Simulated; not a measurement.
# O₂ on a Al(100) slab cut from the Fm-3m phase: a line through a two-coordinate scan, part 3 of 4

Aim: follow the energy of O₂ on a Al(100) slab cut from the Fm-3m phase (12 atoms of substrate and one adsorbate in a 2 × 2 cell) along one coordinate, height of the O2 axis above the plane of Al9, with the other held at distance O13-O14 = 1.661 Å.

DFT PBE, scalar-relativistic, plane waves, PAW. Earlier steps stand in the parts before.

**6. Grid point (1.661 Å, 3.00 Å)**

input.yaml reads:

```yaml
crystal:
  lattice:
    - [5.7135165838, 0.0, 0.0]
    - [0.0, 5.7135165838, 0.0]
    - [0.0, 0.0, 22.1746954225]
  atoms:
    - { symbol: Al, position: [0.25, 0.25, 0.1803857922] }
    - { symbol: Al, position: [0.25, 0.75, 0.1803857922] }
    - { symbol: Al, position: [0.75, 0.25, 0.1803857922] }
    - { symbol: Al, position: [0.75, 0.75, 0.1803857922] }
    - { symbol: Al, position: [0.0, 0.0, 0.2744050915] }
    - { symbol: Al, position: [0.0, 0.5, 0.2744050915] }
    - { symbol: Al, position: [0.5, 0.0, 0.2744050915] }
    - { symbol: Al, position: [0.5, 0.5, 0.2744050915] }
    - { symbol: Al, position: [0.25, 0.25, 0.3686497274] }
    - { symbol: Al, position: [0.25, 0.75, 0.3686497274] }
    - { symbol: Al, position: [0.75, 0.25, 0.3686497274] }
    - { symbol: Al, position: [0.75, 0.75, 0.3686497274] }
    - { symbol: O, position: [0.1046429353, 0.25, 0.5039390715], spin: 1.0 }
    - { symbol: O, position: [0.3953570647, 0.25, 0.5039390715], spin: 1.0 }
basis:
  ecutwfc: 420
kpoints:
  mp_grid: { grid: [5, 5, 1] }
hamiltonian:
  xc: pbe
  pseudopotentials: { kind: paw, paw: { folder: soft_1 } }
scf:
  occupations: { method: gaussian, width: 0.1 }
output:
  forces: true
  eigenvalues: true
  populations: true
magnetization:
  spin_polarized: true
efield:
  axis: 3
  dipole_correction: true
  ramp_width: 0.04
```

Run with:

```console
dft run input.yaml --threads 2 --pin off --max-ram 6144MiB --backend cpu --events-out ev --progress --plain --runs-dir out
```

What it wrote:

```text
Warning: RAYON_NUM_THREADS=2 ignored (pool sized by the plan → 2); use --threads N
Engine: dft, aarch64-unknown-linux-gnu
Pseudopotentials: kind: paw
Pseudopotential: Al, paw, valence charge 3, recommended cutoff 420 eV (normal), <dir>
Pseudopotential: O, paw, valence charge 6, recommended cutoff 420 eV (normal), <dir>
Functional definition: PBE
  parameter kappa = 0.804
  parameter beta = 0.06672455060314922
  exchange = pbe_x(kappa = kappa, mu = beta*pi^2/3)
  correlation = pbe_c(beta = beta)
Crystal: 14 atoms, lattice volume = 723.877 Å³
Basis set: ecut = 420 eV, 14199 PW (Γ), exchange–correlation on 80×80×300 points (8 copies of the dense FFT grid, shifted against one another)
Bands: 39, of which v1, the nominal top of the filled ones, is band 24 counted from 1 (23 counted from 0)
Symmetry: 4 space group operations
k-points: 9 of 25
Non-local potential: Al, projectors of the file, l = 0: 2, l = 1: 2, l = 2: 1
Non-local potential: O, projectors of the file, l = 0: 2, l = 1: 2, l = 2: 1
PAW form: soft (Blöchl's): semilocal exchange-correlation on the pseudo side does not see the compensation charge
PAW one-centre angular grid: Al, 110 points (default); XC on 64 Gauss nodes
PAW one-centre angular grid: O, 110 points (default); XC on 64 Gauss nodes
Starting moments: Σ|m| = 2 μB on 2 of 14 sites
Initial wavefunctions: pseudopotential atomic-orbital guess
Functional: x = pbe(κ = 0.804, μ = 0.2195149727645171), c = pbe(β = 0.06672455060314922)
SCF iter   1: F=—  HF=-7577.122803 eV  |F-HF|=—  |Δ(HF+E_count)|=         —  Δρ=3.40e-2 (↑1.49e-2 ↓3.40e-2)  dr2=3.05e1  dr2_m=1.58e0  M=0.049 μB ∫|m|=0.269 μB  β_m=0.30  ethr=3.10e-3  p=-0.000 e·Å  D=-2.94e-8 V/Å  ΔV_dip=0.00 eV  dr2_dipole=1.12e1  V_vac-E_F(+/−)=6.55/6.55 eV  ⟨swp⟩=9.0  Hψ=4028  notcnv=0
efield: sawtooth ramp at fractional position 0.8222 (placed from the atoms, in the widest stretch of the axis that holds none; the zero of the levels goes with the place), width 0.0400; the density the first Hamiltonian is built on has a dipole p = -0.000 e·Å; the dipole correction subtracts the counter field D = -2.94e-8 V/Å, which shifts the + side's vacuum level by +0.00 eV against the − side's; the planar-averaged density in the ramp window peaks in size at 1.6e-7 e/Å³
preconditioner: auto → LDOS  [metal: Δε(μ)=0.019 eV  Ē_g=6.060 eV  σ=0.100 eV  W_gap=0.11  n_scr=68 (ndim 8)  ℏωp=9.2 eV  f_vac=0.521  D(μ)=5.15/eV (n_scr^D=12)]
spin=Collinear: LDOS preconditioning applied to the charge; magnetization (m = ρ↑ − ρ↓) channel mixes plain (no charge-response kernel on spin).
SCF iter   2: F=—  HF=-7576.137469 eV  |F-HF|=—  |Δ(HF+E_count)|=   9.85e-1  Δρ=3.23e-2 (↑3.23e-2 ↓1.60e-2)  dr2=6.54e1  dr2_m=5.44e-1  M=0.373 μB ∫|m|=0.451 μB  β_m=0.30  ethr=3.10e-3  p=-0.505 e·Å  D=-1.26e-1 V/Å  ΔV_dip=2.80 eV  dr2_dipole=1.64e1  V_vac-E_F(+/−)=7.89/5.09 eV  ⟨swp⟩=3.1  Hψ=1481  notcnv=0  defer=110  κ⁻¹=1.0e0(r=1)
SCF iter   3: F=—  HF=-7574.453829 eV  |F-HF|=—  |Δ(HF+E_count)|=    1.68e0  Δρ=1.30e-2 (↑1.05e-2 ↓1.30e-2)  dr2=8.42e0  dr2_m=1.13e-1  M=0.598 μB ∫|m|=0.674 μB  β_m=0.30  ethr=3.10e-3  p=-0.310 e·Å  D=-7.74e-2 V/Å  ΔV_dip=1.72 eV  dr2_dipole=3.13e0  V_vac-E_F(+/−)=7.26/5.55 eV  ⟨swp⟩=2.3  Hψ=1359  notcnv=0  defer=97  κ⁻¹=2.5e-3(r=2)
SCF iter   4: F=—  HF=-7574.679253 eV  |F-HF|=—  |Δ(HF+E_count)|=   2.25e-1  Δρ=1.70e-2 (↑1.66e-2 ↓1.70e-2)  dr2=2.76e1  dr2_m=6.29e-2  M=0.916 μB ∫|m|=0.970 μB  β_m=0.30  ethr=3.10e-3  p=-0.648 e·Å  D=-1.62e-1 V/Å  ΔV_dip=3.59 eV  dr2_dipole=9.78e0  V_vac-E_F(+/−)=7.62/4.03 eV  ⟨swp⟩=2.3  Hψ=1201  notcnv=0  defer=136  κ⁻¹=7.2e-5(r=3)
SCF iter   5: F=—  HF=-7573.972943 eV  |F-HF|=—  |Δ(HF+E_count)|=   7.06e-1  Δρ=1.39e-2 (↑6.20e-3 ↓1.39e-2)  dr2=2.46e0  dr2_m=6.26e-1  M=1.828 μB ∫|m|=1.898 μB  β_m=1.00  ethr=3.10e-3  p=-0.526 e·Å  D=-1.31e-1 V/Å  ΔV_dip=2.92 eV  dr2_dipole=8.63e-1  V_vac-E_F(+/−)=7.42/4.50 eV  ⟨swp⟩=2.1  Hψ=840  notcnv=0  defer=112  κ⁻¹=6.6e-5(r=4)
SCF iter   6: F=—  HF=-7574.108168 eV  |F-HF|=—  |Δ(HF+E_count)|=   1.35e-1  Δρ=6.09e-3 (↑3.03e-3 ↓6.09e-3)  dr2=2.40e0  dr2_m=1.92e-2  M=1.950 μB ∫|m|=2.042 μB  β_m=1.00  ethr=3.10e-3  p=-0.514 e·Å  D=-1.28e-1 V/Å  ΔV_dip=2.85 eV  dr2_dipole=8.73e-1  V_vac-E_F(+/−)=7.30/4.45 eV  ⟨swp⟩=1.6  Hψ=1020  notcnv=0  defer=114  κ⁻¹=1.2e-5(r=5)
SCF iter   7: F=—  HF=-7574.071042 eV  |F-HF|=—  |Δ(HF+E_count)|=   3.71e-2  Δρ=3.98e-3 (↑3.79e-3 ↓3.98e-3)  dr2=1.60e0  dr2_m=2.76e-4  M=1.944 μB ∫|m|=2.042 μB  β_m=1.20  ethr=3.10e-3  p=-0.484 e·Å  D=-1.21e-1 V/Å  ΔV_dip=2.68 eV  dr2_dipole=5.86e-1  V_vac-E_F(+/−)=7.07/4.39 eV  ⟨swp⟩=1.2  Hψ=643  notcnv=0  defer=111
Mixer restart at iter 7: flushing history
spin-set hold released at iteration 7 (site moments contracting): the magnetisation degrees of freedom join the quasi-Newton model from the next iteration; the mixer history was flushed
SCF iter   8: F=—  HF=-7574.013629 eV  |F-HF|=—  |Δ(HF+E_count)|=   5.74e-2  Δρ=2.94e-3 (↑2.94e-3 ↓1.90e-3)  dr2=4.41e-1  dr2_m=1.29e-2  M=1.803 μB ∫|m|=1.914 μB  β_m=0.49  ethr=3.10e-3  p=-0.450 e·Å  D=-1.12e-1 V/Å  ΔV_dip=2.49 eV  dr2_dipole=1.70e-1  V_vac-E_F(+/−)=6.92/4.42 eV  ⟨swp⟩=1.2  Hψ=770  notcnv=0  defer=111
density mixer auto → msr1: a metal under ldos (density of states about μ 0.94 of a free-electron gas's, 68 screened modes)
SCF iter   9: F=—  HF=-7574.104526 eV  |F-HF|=—  |Δ(HF+E_count)|=   9.09e-2  Δρ=1.13e-2 (↑1.49e-3 ↓1.13e-2)  dr2=2.26e0  dr2_m=2.63e-1  M=1.126 μB ∫|m|=1.285 μB  β_m=0.20  ethr=9.18e-4  p=-0.401 e·Å  D=-1.00e-1 V/Å  ΔV_dip=2.22 eV  dr2_dipole=7.59e-1  V_vac-E_F(+/−)=6.76/4.54 eV  ⟨swp⟩=1.7  Hψ=657  notcnv=0  defer=129  recentre
SCF iter  10: F=—  HF=-7574.120720 eV  |F-HF|=—  |Δ(HF+E_count)|=   1.62e-2  Δρ=5.69e-3 (↑1.84e-3 ↓5.69e-3)  dr2=1.51e0  dr2_m=2.70e-2  M=1.910 μB ∫|m|=2.009 μB  β_m=0.37  ethr=9.18e-4  p=-0.491 e·Å  D=-1.23e-1 V/Å  ΔV_dip=2.72 eV  dr2_dipole=5.41e-1  V_vac-E_F(+/−)=7.10/4.38 eV  ⟨swp⟩=1.8  Hψ=933  notcnv=0  defer=128
SCF iter  11: F=—  HF=-7574.073451 eV  |F-HF|=—  |Δ(HF+E_count)|=   4.73e-2  Δρ=2.00e-3 (↑2.33e-4 ↓2.00e-3)  dr2=8.20e-2  dr2_m=7.73e-3  M=1.616 μB ∫|m|=1.740 μB  β_m=0.51  ethr=9.18e-4  p=-0.459 e·Å  D=-1.15e-1 V/Å  ΔV_dip=2.54 eV  dr2_dipole=2.72e-2  V_vac-E_F(+/−)=6.97/4.43 eV  ⟨swp⟩=1.8  Hψ=690  notcnv=0  defer=128
SCF iter  12: F=—  HF=-7574.078275 eV  |F-HF|=—  |Δ(HF+E_count)|=   4.82e-3  Δρ=2.97e-3 (↑4.14e-4 ↓2.97e-3)  dr2=1.68e-1  dr2_m=1.48e-2  M=1.397 μB ∫|m|=1.546 μB  β_m=0.75  ethr=1.71e-4  p=-0.442 e·Å  D=-1.11e-1 V/Å  ΔV_dip=2.45 eV  dr2_dipole=5.83e-2  V_vac-E_F(+/−)=6.92/4.47 eV  ⟨swp⟩=1.4  Hψ=744  notcnv=0  defer=129
SCF iter  13: F=—  HF=-7574.076560 eV  |F-HF|=—  |Δ(HF+E_count)|=   1.72e-3  Δρ=1.35e-3 (↑2.57e-4 ↓1.35e-3)  dr2=4.18e-2  dr2_m=2.95e-3  M=1.442 μB ∫|m|=1.595 μB  β_m=0.81  ethr=1.71e-4  p=-0.453 e·Å  D=-1.13e-1 V/Å  ΔV_dip=2.51 eV  dr2_dipole=1.42e-2  V_vac-E_F(+/−)=6.96/4.45 eV  ⟨swp⟩=1.0  Hψ=622  notcnv=0  defer=129
SCF iter  14: F=—  HF=-7574.075528 eV  |F-HF|=—  |Δ(HF+E_count)|=   1.03e-3  Δρ=3.10e-4 (↑4.33e-5 ↓3.10e-4)  dr2=1.44e-3  dr2_m=1.33e-4  M=1.475 μB ∫|m|=1.640 μB  β_m=0.88  ethr=8.71e-5  p=-0.459 e·Å  D=-1.15e-1 V/Å  ΔV_dip=2.54 eV  dr2_dipole=4.40e-4  V_vac-E_F(+/−)=6.98/4.44 eV  ⟨swp⟩=1.1  Hψ=634  notcnv=0  defer=129
SCF iter  15: F=—  HF=-7574.075593 eV  |F-HF|=—  |Δ(HF+E_count)|=   6.46e-5  Δρ=1.04e-4 (↑2.59e-5 ↓1.04e-4)  dr2=8.39e-5  dr2_m=1.30e-5  M=1.490 μB ∫|m|=1.655 μB  β_m=0.94  ethr=3.01e-6  p=-0.459 e·Å  D=-1.15e-1 V/Å  ΔV_dip=2.54 eV  dr2_dipole=1.99e-5  V_vac-E_F(+/−)=6.98/4.44 eV  ⟨swp⟩=1.8  Hψ=764  notcnv=0  defer=129
SCF iter  16: F=—  HF=-7574.075571 eV  |F-HF|=—  |Δ(HF+E_count)|=   2.18e-5  Δρ=1.27e-4 (↑1.17e-5 ↓1.27e-4)  dr2=3.88e-4  dr2_m=2.70e-5  M=1.491 μB ∫|m|=1.660 μB  β_m=0.94  ethr=1.75e-7  p=-0.459 e·Å  D=-1.15e-1 V/Å  ΔV_dip=2.54 eV  dr2_dipole=1.33e-4  V_vac-E_F(+/−)=6.98/4.43 eV  ⟨swp⟩=2.0  Hψ=958  notcnv=0  defer=129
SCF iter  17: F=—  HF=-7574.075565 eV  |F-HF|=—  |Δ(HF+E_count)|=   6.04e-6  Δρ=5.55e-5 (↑5.20e-6 ↓5.55e-5)  dr2=6.56e-5  dr2_m=5.43e-6  M=1.486 μB ∫|m|=1.657 μB  β_m=0.97  ethr=1.75e-7  p=-0.459 e·Å  D=-1.15e-1 V/Å  ΔV_dip=2.54 eV  dr2_dipole=2.26e-5  V_vac-E_F(+/−)=6.98/4.44 eV  ⟨swp⟩=1.0  Hψ=567  notcnv=0  defer=129
SCF iter  18: F=—  HF=-7574.075564 eV  |F-HF|=—  |Δ(HF+E_count)|=   1.36e-6  Δρ=8.65e-6 (↑1.52e-6 ↓8.65e-6)  dr2=1.51e-6  dr2_m=1.45e-7  M=1.483 μB ∫|m|=1.656 μB  β_m=0.99  ethr=1.37e-7  p=-0.459 e·Å  D=-1.15e-1 V/Å  ΔV_dip=2.54 eV  dr2_dipole=5.73e-7  V_vac-E_F(+/−)=6.98/4.44 eV  ⟨swp⟩=1.0  Hψ=567  notcnv=0  defer=129
SCF iter  19: F=—  HF=-7574.075564 eV  |F-HF|=—  |Δ(HF+E_count)|=   2.58e-7  Δρ=1.25e-6 (↑8.18e-7 ↓1.25e-6)  dr2=1.25e-8  dr2_m=5.92e-9  M=1.482 μB ∫|m|=1.656 μB  β_m=0.99  ethr=2.08e-10  p=-0.458 e·Å  D=-1.15e-1 V/Å  ΔV_dip=2.54 eV  dr2_dipole=1.51e-9  V_vac-E_F(+/−)=6.98/4.44 eV  ⟨swp⟩=17.5  Hψ=4829  notcnv=0
SCF iter  20: F=-7574.075564 eV  HF=-7574.075564 eV  |F-HF|=1.43e-9  |Δ(HF+E_count)|=   4.79e-8  Δρ=7.48e-7 (↑3.49e-7 ↓7.48e-7)  dr2=9.08e-9  dr2_m=1.37e-9  M=1.482 μB ∫|m|=1.657 μB  ethr=2.60e-11  p=-0.458 e·Å  D=-1.15e-1 V/Å  ΔV_dip=2.54 eV  dr2_dipole=2.96e-9  V_vac-E_F(+/−)=6.98/4.44 eV  ⟨swp⟩=4.0  Hψ=1952  notcnv=0
SCF 1 converged in 20 iterations: F = -7574.075564 eV  dr2 = 9.08e-9
SCF converged after 20 iterations
Magnetization: 1.4822 μB (24.7411 up, 23.2589 down)
Absolute magnetization: 1.6568 μB (∫|ρ↑−ρ↓|, with the PAW one-centre terms)
Spin contamination: 0.1887 ħ² per cell (⟨S²⟩ above its minimum at these occupations)
Per-site moments (μB) at R_I (Å): [(0.0025813981321549623, 1.1784127954087498), (-0.0023041078437606908, 1.1784127954087498), (-0.0020590848648605418, 1.1784127954087498), (0.0020600835230840694, 1.1784127954087498), (-0.0010001460459436176, 1.17841279540875), (-0.0010001460459435633, 1.17841279540875), (-0.0010001460459436039, 1.17841279540875), (-0.0010001460459435755, 1.17841279540875), (-0.0041360466457648504, 1.1784127954087498), (0.00017082064452340692, 1.1784127954087498), (0.0013370782597951466, 1.1784127954087498), (0.0010686325356312192, 1.1784127954087498), (0.5907731873517059, 0.6851624997821499), (0.5907731873517059, 0.6851624997821499)]
Free energy (F): -7574.075564 eV
Harris-Foulkes:  -7574.075564 eV  (|F-HF|=1.43e-9)
Internal energy: -7574.032016 eV  (E = F + TS)
E sigma→0 (E₀):  -7574.053790 eV
Entropy (-TS):   -0.043548 eV (-3.111 meV/atom)
Fermi energy:    -1.678754 eV
Dipole field:    D = -0.114570 V/Å  (p = -0.458325 e·Å, saw-weighted, corrected)
Work function:   Φ+ = 6.9767 eV   Φ− = 4.4362 eV
Levels:          The Fermi level and band energies are counted from a zero that moves with the ramp; work functions are not
--- Per-component energies (eV) ---
  E_band       = -309.357840
  E_kinetic    = 564.261691
  E_local      = -9101.384130  (includes V_loc(G=0)·N_el)
  E_nonlocal   = 226.096159
  E_hartree    = 4315.327735
  E_xc         = -576.259679
  E_vxc        = -506.651387  (∫ρ·V_xc dr)
  E_paw        = -5952.045372  (= ΣΔE_a)
  E_vpaw       = -121.131849  (= ΣTr[D̂ρ^β])
  E_aug_tail   = 0.001340  (compensation charges beyond the density's cutoff)
  E_efield     = 0.026255  (sawtooth field / dipole correction)
  E_vefield    = -1.205676  (∫n·V_field dr)
  E_ewald      = 2949.943986
  E_smearing   = -0.043548  (= −TS)
  E_closure    = 0.000000  (closes the sum)
  Σ components = -7574.075564   (vs F -7574.075564, Δ=0.00e0)
--- Forces (eV/Å), atoms counted from 1 ---
  atom   1  Al     0.00000000     0.00000000     0.05472706
  atom   2  Al     0.00000000     0.00000000     0.01513223
  atom   3  Al     0.00000000     0.00000000     0.03507454
  atom   4  Al     0.00000000     0.00000000     0.00493656
  atom   5  Al    -0.00880300    -0.01435629    -0.00762832
  atom   6  Al    -0.00880300     0.01435629    -0.00762832
  atom   7  Al     0.00880300    -0.01435629    -0.00762832
  atom   8  Al     0.00880300     0.01435629    -0.00762832
  atom   9  Al     0.00000000     0.00000000     0.54771779
  atom  10  Al     0.00000000     0.00000000     0.02112154
  atom  11  Al     0.00000000     0.00000000     0.14647059
  atom  12  Al     0.00000000     0.00000000     0.02781788
  atom  13  O      6.50551603     0.00000000    -0.41122705
  atom  14  O     -6.50551603     0.00000000    -0.41122705
  max |Σ_I F_I| component: 3.08e-5 eV/Å
--- Band table (eV; the first three rows and the last of 18) ---
  k-point 0 ↑: bands = ["-21.2335", "-17.3615", "-11.7664", "-9.6546", "-7.3808", "-7.3765", "-7.2702", "-7.2660", "-6.6141", "-6.4109", "-5.5105", "-5.4866", "-5.3505", "-5.1631", "-5.1397", "-5.0597", "-3.6104", "-3.6085", "-3.2384", "-3.2272", "-2.9033", "-2.4154", "-2.3948", "-2.3264", "-2.0496", "-1.6608", "-1.6514", "-1.6406", "-1.5646", "-0.1598", "-0.1054", "0.3982", "0.4230", "0.4396", "0.7351", "1.3386", "1.3692", "1.5331", "1.6169"]
  k-point 1 ↑: bands = ["-21.2334", "-17.3615", "-11.5861", "-9.4764", "-8.9080", "-7.2066", "-7.0909", "-6.8425", "-6.5778", "-6.2742", "-5.5007", "-5.4156", "-5.2800", "-5.0752", "-4.9973", "-4.6588", "-4.5611", "-3.5778", "-3.3667", "-3.2422", "-3.0381", "-2.9255", "-2.6190", "-2.5258", "-2.2239", "-1.4239", "-1.0153", "-0.7698", "-0.5934", "-0.1259", "0.2595", "0.4349", "0.5756", "0.7880", "0.8422", "1.1054", "1.1214", "1.7640", "2.0772"]
  k-point 2 ↑: bands = ["-21.2333", "-17.3614", "-11.0465", "-10.1516", "-8.9435", "-8.0606", "-6.6909", "-6.5685", "-6.5613", "-5.8511", "-5.8181", "-5.7105", "-5.5206", "-5.2183", "-4.6904", "-4.5937", "-4.5019", "-3.7721", "-3.6909", "-3.2415", "-3.1838", "-2.8613", "-2.5811", "-1.8160", "-1.7048", "-1.0780", "-0.9515", "-0.8823", "-0.6821", "-0.1833", "0.4590", "1.0711", "1.1443", "1.3256", "1.3481", "1.3613", "1.7895", "1.9203", "2.2166"]
  k-point 8 ↓: bands = ["-20.1426", "-16.0573", "-10.3308", "-9.4403", "-9.4401", "-8.5555", "-8.2352", "-7.3576", "-7.3529", "-6.4816", "-5.9384", "-5.0818", "-4.4475", "-4.1852", "-3.8252", "-3.7845", "-3.2082", "-2.5726", "-2.5712", "-2.2833", "-2.0138", "-1.6668", "-1.3625", "-1.1213", "-1.0628", "-0.8286", "-0.6165", "-0.4993", "-0.4892", "-0.3299", "-0.2936", "0.7567", "0.8757", "1.1142", "1.1201", "1.3282", "1.3569", "2.1335", "2.3740"]
--- Löwdin populations: 14 sites ---
  site symbol       q [e]    m [muB]
     0     Al      2.9529     0.0045
     1     Al      2.9586    -0.0067
     2     Al      2.9557    -0.0064
     3     Al      2.9634     0.0074
     4     Al      2.9507    -0.0036
     5     Al      2.9507    -0.0036
     6     Al      2.9507    -0.0036
     7     Al      2.9507    -0.0036
     8     Al      2.8239    -0.0181
     9     Al      2.8837    -0.0012
    10     Al      2.8747    -0.0098
    11     Al      2.8962     0.0021
    12      O      6.1524     0.7642
    13      O      6.1524     0.7642
  spilling = 0.012152 (of n_electrons = 48.000000)
```

It took 75 s on 2 threads of Arm Neoverse N1, shared host; peak memory 1 GiB.

From the log: work function 6.98 eV (top face), 4.44 eV (bottom face); dipole along +c -0.458 e·Å per cell.

(Continued in part 4 of 4.)
